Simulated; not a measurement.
**TlCoCl3: a trial structure relaxed**

Where does TlCoCl3 go from the start given, structure listed in a database for this formula (P6_3/mmc, No. 194)?

Method: DFT PBE, scalar-relativistic, plane waves, PAW.

**1. The starting structure**

It takes space group P6_3/mmc (No. 194, hexagonal). The conventional cell has a = 6.895 Å, b = 6.895 Å, c = 5.917 Å, α = 90.00°, β = 90.00°, γ = 120.00°. Tl (site symmetry -6m2) has 12 Cl at 3.45 to 3.60 Å in its first shell of neighbours. Around Co (site symmetry -3m) lie 6 Cl at 2.43 Å. Cl (site symmetry mm2) has 2 Co at 2.43 Å and 4 Tl at 3.45 to 3.60 Å in its first shell of neighbours.

Structure file:

```xyz
10
Lattice="6.8951 0.0000 0.0000 -3.4476 5.9714 0.0000 0.0000 0.0000 5.9168" Properties=species:S:1:pos:R:3 pbc="T T T"
Tl    0.0000    3.9809    1.4792
Tl    3.4476    1.9905    4.4376
Co    0.0000    0.0000    2.9584
Co    0.0000    0.0000    0.0000
Cl    3.4476    4.0387    1.4792
Cl    5.2214    0.9663    1.4792
Cl    1.7738    5.0050    4.4376
Cl    0.0000    1.9327    4.4376
Cl    1.6738    0.9663    1.4792
Cl   -1.7738    5.0050    4.4376
```

**2. Quick check of gap, pressure and forces**

input.yaml

```yaml
crystal:
  lattice:
    - [6.8951280708, 0.0, 0.0]
    - [-3.4475640354, 5.9713560716, 0.0]
    - [0.0, 0.0, 5.91675637]
  atoms:
    - { symbol: Tl, position: [0.33333333, 0.66666667, 0.25] }
    - { symbol: Tl, position: [0.66666667, 0.33333333, 0.75] }
    - { symbol: Co, position: [0.0, 0.0, 0.5], spin: 3.0 }
    - { symbol: Co, position: [0.0, 0.0, 0.0], spin: 3.0 }
    - { symbol: Cl, position: [0.83816925, 0.6763385, 0.25] }
    - { symbol: Cl, position: [0.83816925, 0.16183075, 0.25] }
    - { symbol: Cl, position: [0.6763385, 0.83816925, 0.75] }
    - { symbol: Cl, position: [0.16183075, 0.3236615, 0.75] }
    - { symbol: Cl, position: [0.3236615, 0.16183075, 0.25] }
    - { symbol: Cl, position: [0.16183075, 0.83816925, 0.75] }
basis:
  ecutwfc: 420
kpoints:
  mp_grid: { grid: [3, 3, 4] }
hamiltonian:
  xc: pbe
scf:
  occupations: { method: gaussian, width: 0.1 }
  lower_state_search: "off"
output:
  forces: true
  stress: true
  eigenvalues: true
  populations: true
magnetization:
  spin_polarized: true
```

On the command line:

```bash
dft run input.yaml --threads 1 --pin off --max-ram 2560MiB --backend cpu --events-out ev --progress --plain --runs-dir out
```

Log (excerpt; [...] marks lines left out):

```text
[...]
SCF converged after 13 iterations
Magnetization: 6.0000 μB (54.0000 up, 48.0000 down)
Absolute magnetization: 6.1033 μB (∫|ρ↑−ρ↓|, with the PAW one-centre terms)
Spin contamination: 0.0170 ħ² per cell (⟨S²⟩ above its minimum at these occupations)
[...]
Free energy (F): -39625.175297 eV
[...]
E sigma→0 (E₀):  -39625.155742 eV
Entropy (-TS):   -0.039109 eV (-3.911 meV/atom)
Fermi energy:    5.563552 eV
[...]
--- Forces (eV/Å), atoms counted from 1 ---
  atom   1  Tl     0.00000000     0.00000000     0.00000000
  atom   2  Tl     0.00000000    -0.00000000     0.00000000
  atom   3  Co    -0.00000000     0.00000000    -0.00000000
[...]
  atom   8  Cl    -0.00000000    -0.14435993     0.00000000
[...]
--- Stress (GPa, compression-positive) ---
        0.546071       0.000000       0.000000
        0.000000       0.546071       0.000000
        0.000000       0.000000      -0.350698
  P = ⅓ Tr σ = 0.2471 GPa (2.471 kbar)
--- Band table (eV; the first three rows and the last of 18) ---
[...]
--- Löwdin populations: 10 sites ---
  site symbol       q [e]    m [muB]
     0     Tl     12.6421     0.0241
     1     Tl     12.6421     0.0241
     2     Co     16.0266     2.4493
     3     Co     16.0266     2.4493
     4     Cl      7.3773     0.1791
     5     Cl      7.3773     0.1791
     6     Cl      7.3773     0.1791
     7     Cl      7.3773     0.1791
     8     Cl      7.3773     0.1791
     9     Cl      7.3773     0.1791
  spilling = 0.003908 (of n_electrons = 102.000000)
```

It took 27 s on 1 thread of Arm Neoverse V2, shared host; peak memory 0.63 GiB.

By site:

```
atom  moment in the atom's sphere (μB)  Löwdin electrons
 Tl1                              0.01             12.64
 Tl2                              0.01             12.64
 Co3                              2.47             16.03
 Co4                              2.47             16.03
 Cl5                              0.13              7.38
 Cl6                              0.13              7.38
 Cl7                              0.13              7.38
 Cl8                              0.13              7.38
 Cl9                              0.13              7.38
Cl10                              0.13              7.38
```

The Löwdin counts miss 0.40 of the 102 electrons, which the atomic orbitals do not span, so they are no charges.

Read-out: pressure 0.2 GPa, largest force 0.14 eV/Å, gap on this mesh none (metal). The gap decides the next run's mesh: 6×6×6 points.

[end of part 1 of 3]
